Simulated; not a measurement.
**H₂ on a Ti(100) slab cut from the P6_3/mmc phase: a line through an energy map**

How does the energy of H₂ on a Ti(100) slab cut from the P6_3/mmc phase (12 atoms of substrate and one adsorbate in a 2 × 1 cell) vary with distance H13-H14, at height of the H2 axis above the plane of Ti11 = 2.05 Å?

Program: an electronic-structure code. Level of theory: DFT PBE, scalar-relativistic, plane waves, PAW. These are calculated values, not measurements.

8 further runs of the same task are left out: 8 set aside as unsound or not needed.

## Step 1: The system as given

It takes space group Pmm2 (No. 25, orthorhombic). The conventional cell has a = 4.650 Å, b = 5.876 Å, c = 23.784 Å, α = 90.00°, β = 90.00°, γ = 90.00°. Ti (site symmetry m) has 8 Ti at 2.88 to 2.94 Å as nearest neighbours. Around Ti (site symmetry mm2) lie 10 Ti at 2.88 to 2.94 Å. Ti (site symmetry mm2) is surrounded by 12 Ti at 2.85 to 2.94 Å. Ti (site symmetry m) is surrounded by 12 Ti at 2.83 to 2.94 Å. Ti (site symmetry m) has 10 Ti at 2.83 to 2.94 Å as nearest neighbours. Ti (site symmetry mm2) has 2 H at 2.08 Å as nearest neighbours. Only part of the 10 independent sites is listed.

As a file:

```xyz
14
Lattice="5.8763 0.0000 0.0000 0.0000 4.6505 0.0000 0.0000 0.0000 23.7842" Properties=species:S:1:pos:R:3 pbc="T T T"
Ti    0.0000    3.4878    4.0000
Ti    2.9382    3.4878    4.0000
Ti    1.4691    1.1626    4.8482
Ti    4.4072    1.1626    4.8482
Ti    1.4691    3.4878    6.5445
Ti    4.4072    3.4878    6.5445
Ti    0.0000    1.1626    7.3671
Ti    2.9382    1.1626    7.3671
Ti    0.0000    3.4878    8.9834
Ti    2.9382    3.4878    8.9834
Ti    1.4691    1.1626    9.7842
Ti    4.4072    1.1626    9.7842
H     1.1441    1.1626   11.8342
H     1.7941    1.1626   11.8342
```

This is the geometry of the first run shown, built on a cell relaxed beforehand with the same method.

## Step 2: What is varied

Atoms count from 1 in the order of the input.

H2 lies flat over one site of a rigid substrate while its bond length and height are varied.

The axes are (1) distance H13-H14: 8 values from 0.650 to 2.650 Å; (2) height of the H2 axis above the plane of Ti11: 9 values from 0.45 to 3.60 Å.

Nothing else is relaxed. Points are written as (first, second).

## Step 3: The run at (0.650 Å, 2.05 Å)

A dipole layer in the vacuum cancels the field that periodic copies would set up if the slab's two faces differ.

input.yaml

```yaml
crystal:
  lattice:
    - [5.8763264169, 0.0, 0.0]
    - [0.0, 4.650465418, 0.0]
    - [0.0, 0.0, 23.7842241737]
  atoms:
    - { symbol: Ti, position: [0.0, 0.75, 0.1681787041] }
    - { symbol: Ti, position: [0.5, 0.75, 0.1681787041] }
    - { symbol: Ti, position: [0.25, 0.25, 0.2038399329] }
    - { symbol: Ti, position: [0.75, 0.25, 0.2038399329] }
    - { symbol: Ti, position: [0.25, 0.75, 0.2751623905] }
    - { symbol: Ti, position: [0.75, 0.75, 0.2751623905] }
    - { symbol: Ti, position: [0.0, 0.25, 0.3097469736] }
    - { symbol: Ti, position: [0.5, 0.25, 0.3097469736] }
    - { symbol: Ti, position: [0.0, 0.75, 0.3777037247] }
    - { symbol: Ti, position: [0.5, 0.75, 0.3777037247] }
    - { symbol: Ti, position: [0.25, 0.25, 0.4113745356] }
    - { symbol: Ti, position: [0.75, 0.25, 0.4113745356] }
    - { symbol: H, position: [0.1946933378, 0.25, 0.4975661214] }
    - { symbol: H, position: [0.3053066622, 0.25, 0.4975661214] }
basis:
  ecutwfc: 420
kpoints:
  mp_grid: { grid: [5, 6, 1] }
hamiltonian:
  xc: pbe
  pseudopotentials: { kind: paw, paw: { folder: soft_1 } }
scf:
  occupations: { method: gaussian, width: 0.1 }
output:
  forces: true
  eigenvalues: true
efield:
  axis: 3
  dipole_correction: true
  ramp_width: 0.04
```

Command:

```sh
$ dft run input.yaml --threads 4 --pin off --max-ram 12288MiB --backend cpu --events-out ev --progress --plain --runs-dir out
```

Log, shortened:

```text
Warning: RAYON_NUM_THREADS=4 ignored (pool sized by the plan → 4); use --threads N
[...]
Pseudopotentials: kind: paw
Pseudopotential: Ti, paw, valence charge 12, recommended cutoff 420 eV (normal), <dir>
Pseudopotential: H, paw, valence charge 1, recommended cutoff 420 eV (normal), <dir>
Functional definition: PBE
[...]
Crystal: 14 atoms, lattice volume = 649.967 Å³
Basis set: ecut = 420 eV, 12723 PW (Γ), exchange–correlation on 80×64×320 points (8 copies of the dense FFT grid, shifted against one another)
Bands: 88, of which v1, the nominal top of the filled ones, is band 73 counted from 1 (72 counted from 0)
Symmetry: 4 space group operations
Space group: Pmm2 (ITA 25), of the structure as read, at distance tolerance 8.7e-5 Å
k-points: 12 of 30
[...]
SCF iter   1: F=—  HF=-30032.125665 eV  |F-HF|=—  |Δ(HF+E_count)|=         —  Δρ=5.20e-2  dr2=1.45e2  ethr=3.10e-3  p=0.000 e·Å  D=3.78e-8 V/Å  ΔV_dip=-0.00 eV  dr2_dipole=1.49e0  V_vac-E_F(+/−)=7.94/7.94 eV  ⟨swp⟩=9.2  Hψ=4797  notcnv=0
[...]
SCF iter  13: F=-30020.883874 eV  HF=-30020.883874 eV  |F-HF|=9.21e-8  |Δ(HF+E_count)|=   5.53e-7  Δρ=3.28e-6  dr2=9.14e-8  ethr=6.85e-11  p=0.037 e·Å  D=1.03e-2 V/Å  ΔV_dip=-0.25 eV  dr2_dipole=4.95e-9  V_vac-E_F(+/−)=3.50/3.75 eV  ⟨swp⟩=23.6  Hψ=6875  notcnv=0
[...]
SCF converged after 13 iterations
Free energy (F): -30020.883874 eV
[...]
E sigma→0 (E₀):  -30020.833447 eV
Entropy (-TS):   -0.100854 eV (-7.204 meV/atom)
Fermi energy:    1.957396 eV
Dipole field:    D = 0.010359 V/Å  (p = 0.037208 e·Å, saw-weighted, corrected)
Work function:   Φ+ = 3.5021 eV   Φ− = 3.7485 eV
Levels:          The Fermi level and band energies are counted from a zero that moves with the ramp; work functions are not
[...]
--- Forces (eV/Å), atoms counted from 1 ---
  atom   1  Ti    -0.00224888     0.00000000     0.31653297
  atom   2  Ti     0.00224888     0.00000000     0.31653297
  atom   3  Ti     0.00000000     0.00000000     0.09864024
  atom   4  Ti     0.00000000     0.00000000     0.11822280
  atom   5  Ti     0.00000000     0.00000000    -0.40745176
  atom   6  Ti     0.00000000     0.00000000    -0.38732274
  atom   7  Ti    -0.05846766     0.00000000    -0.19037992
  atom   8  Ti     0.05846766     0.00000000    -0.19037992
[...]
--- Band table (eV; the first three rows and the last of 12) ---
[...]
```

Wall time 59 s (4 threads of Arm Neoverse N1, shared host); peak memory 1.5 GiB.

From the log: work function 3.50 eV (top face), 3.75 eV (bottom face); dipole along +c 0.037 e·Å per cell.

## Step 4: Point (0.750 Å, 2.05 Å)

input.yaml: that of step 3 with these lines changed.

```diff
@@ -18,4 +18,4 @@
     - { symbol: Ti, position: [0.75, 0.25, 0.4113745356] }
-    - { symbol: H, position: [0.1946933378, 0.25, 0.4975661214] }
-    - { symbol: H, position: [0.3053066622, 0.25, 0.4975661214] }
+    - { symbol: H, position: [0.1861846206, 0.25, 0.4975661214] }
+    - { symbol: H, position: [0.3138153794, 0.25, 0.4975661214] }
 basis:
```

Command:

```sh
$ dft run input.yaml --threads 4 --pin off --max-ram 12288MiB --backend cpu --events-out ev --progress --plain --runs-dir out
```

Log, shortened:

```text
Warning: RAYON_NUM_THREADS=4 ignored (pool sized by the plan → 4); use --threads N
[...]
[... 4 set-up lines as earlier in the session ...]
[...]
Crystal: 14 atoms, lattice volume = 649.967 Å³
Basis set: ecut = 420 eV, 12723 PW (Γ), exchange–correlation on 80×64×320 points (8 copies of the dense FFT grid, shifted against one another)
Bands: 88, of which v1, the nominal top of the filled ones, is band 73 counted from 1 (72 counted from 0)
[... 2 set-up lines as earlier in the session ...]
k-points: 12 of 30
[...]
SCF converged after 14 iterations
Free energy (F): -30021.231432 eV
[...]
E sigma→0 (E₀):  -30021.181395 eV
Entropy (-TS):   -0.100074 eV (-7.148 meV/atom)
Fermi energy:    1.910583 eV
Dipole field:    D = 0.004761 V/Å  (p = 0.017100 e·Å, saw-weighted, corrected)
Work function:   Φ+ = 3.6342 eV   Φ− = 3.7474 eV
Levels:          The Fermi level and band energies are counted from a zero that moves with the ramp; work functions are not
[...]
--- Forces (eV/Å), atoms counted from 1 ---
  atom   1  Ti    -0.00312796     0.00000000     0.31231967
  atom   2  Ti     0.00312796     0.00000000     0.31231967
  atom   3  Ti     0.00000000     0.00000000     0.09962621
  atom   4  Ti     0.00000000     0.00000000     0.11953726
  atom   5  Ti     0.00000000     0.00000000    -0.40864090
  atom   6  Ti     0.00000000     0.00000000    -0.38961129
  atom   7  Ti    -0.05673800     0.00000000    -0.18792877
  atom   8  Ti     0.05673800     0.00000000    -0.18792877
[...]
--- Band table (eV; the first three rows and the last of 12) ---
[...]
```

It took 60 s on 4 threads of Arm Neoverse N1, shared host; peak memory 1.5 GiB.

This gives work function 3.63 eV (top face), 3.75 eV (bottom face); dipole along +c 0.017 e·Å per cell.

## Step 5: Point (0.919 Å, 2.05 Å)

input.yaml: that of step 4 with these lines changed.

```diff
@@ -18,4 +18,4 @@
     - { symbol: Ti, position: [0.75, 0.25, 0.4113745356] }
-    - { symbol: H, position: [0.1861846206, 0.25, 0.4975661214] }
-    - { symbol: H, position: [0.3138153794, 0.25, 0.4975661214] }
+    - { symbol: H, position: [0.1718048884, 0.25, 0.4975661214] }
+    - { symbol: H, position: [0.3281951116, 0.25, 0.4975661214] }
 basis:
```

Command:

```sh
$ dft run input.yaml --threads 4 --pin off --max-ram 12288MiB --backend cpu --events-out ev --progress --plain --runs-dir out
```

Log, shortened:

```text
Warning: RAYON_NUM_THREADS=4 ignored (pool sized by the plan → 4); use --threads N
[...]
[... 4 set-up lines as earlier in the session ...]
[...]
Crystal: 14 atoms, lattice volume = 649.967 Å³
Basis set: ecut = 420 eV, 12723 PW (Γ), exchange–correlation on 80×64×320 points (8 copies of the dense FFT grid, shifted against one another)
Bands: 88, of which v1, the nominal top of the filled ones, is band 73 counted from 1 (72 counted from 0)
[... 2 set-up lines as earlier in the session ...]
k-points: 12 of 30
[...]
SCF converged after 14 iterations
Free energy (F): -30021.179529 eV
[...]
E sigma→0 (E₀):  -30021.130679 eV
Entropy (-TS):   -0.097700 eV (-6.979 meV/atom)
Fermi energy:    1.799640 eV
Dipole field:    D = -0.008320 V/Å  (p = -0.029885 e·Å, saw-weighted, corrected)
Work function:   Φ+ = 3.9441 eV   Φ− = 3.7462 eV
Levels:          The Fermi level and band energies are counted from a zero that moves with the ramp; work functions are not
[...]
--- Forces (eV/Å), atoms counted from 1 ---
  atom   1  Ti    -0.00459177     0.00000000     0.30478682
  atom   2  Ti     0.00459177     0.00000000     0.30478682
  atom   3  Ti     0.00000000     0.00000000     0.10087347
  atom   4  Ti     0.00000000     0.00000000     0.12047653
  atom   5  Ti     0.00000000     0.00000000    -0.40811878
  atom   6  Ti     0.00000000     0.00000000    -0.39514357
  atom   7  Ti    -0.05387631     0.00000000    -0.17824914
  atom   8  Ti     0.05387631     0.00000000    -0.17824914
[...]
--- Band table (eV; the first three rows and the last of 12) ---
[...]
```

It took 60 s on 4 threads of Arm Neoverse N1, shared host; peak memory 1.5 GiB.

Read from this run: work function 3.94 eV (top face), 3.75 eV (bottom face); dipole along +c -0.030 e·Å per cell.

## Step 6: Grid point (1.181 Å, 2.05 Å)

input.yaml: that of step 5 with these lines changed.

```diff
@@ -18,4 +18,4 @@
     - { symbol: Ti, position: [0.75, 0.25, 0.4113745356] }
-    - { symbol: H, position: [0.1718048884, 0.25, 0.4975661214] }
-    - { symbol: H, position: [0.3281951116, 0.25, 0.4975661214] }
+    - { symbol: H, position: [0.1495120492, 0.25, 0.4975661214] }
+    - { symbol: H, position: [0.3504879508, 0.25, 0.4975661214] }
 basis:
```

Command:

```sh
$ dft run input.yaml --threads 4 --pin off --max-ram 12288MiB --backend cpu --events-out ev --progress --plain --runs-dir out
```

Log, shortened:

```text
Warning: RAYON_NUM_THREADS=4 ignored (pool sized by the plan → 4); use --threads N
[...]
[... 4 set-up lines as earlier in the session ...]
[...]
Crystal: 14 atoms, lattice volume = 649.967 Å³
Basis set: ecut = 420 eV, 12723 PW (Γ), exchange–correlation on 80×64×320 points (8 copies of the dense FFT grid, shifted against one another)
Bands: 88, of which v1, the nominal top of the filled ones, is band 73 counted from 1 (72 counted from 0)
[... 2 set-up lines as earlier in the session ...]
k-points: 12 of 30
[...]
SCF converged after 14 iterations
Free energy (F): -30020.709132 eV
[...]
E sigma→0 (E₀):  -30020.661254 eV
Entropy (-TS):   -0.095757 eV (-6.840 meV/atom)
Fermi energy:    1.585297 eV
Dipole field:    D = -0.033527 V/Å  (p = -0.120425 e·Å, saw-weighted, corrected)
Work function:   Φ+ = 4.5430 eV   Φ− = 3.7455 eV
Levels:          The Fermi level and band energies are counted from a zero that moves with the ramp; work functions are not
[...]
--- Forces (eV/Å), atoms counted from 1 ---
  atom   1  Ti    -0.00577984     0.00000000     0.29434546
  atom   2  Ti     0.00577984     0.00000000     0.29434546
  atom   3  Ti     0.00000000     0.00000000     0.10202726
  atom   4  Ti     0.00000000     0.00000000     0.11905809
  atom   5  Ti     0.00000000     0.00000000    -0.39926382
  atom   6  Ti     0.00000000     0.00000000    -0.40613623
  atom   7  Ti    -0.05192619     0.00000000    -0.15008775
  atom   8  Ti     0.05192619     0.00000000    -0.15008775
[...]
--- Band table (eV; the first three rows and the last of 12) ---
[...]
```

Wall time 55 s (4 threads of Arm Neoverse N1, shared host); peak memory 1.5 GiB.

This gives work function 4.54 eV (top face), 3.75 eV (bottom face); dipole along +c -0.120 e·Å per cell.

(Part 1 of 2 ends here.)
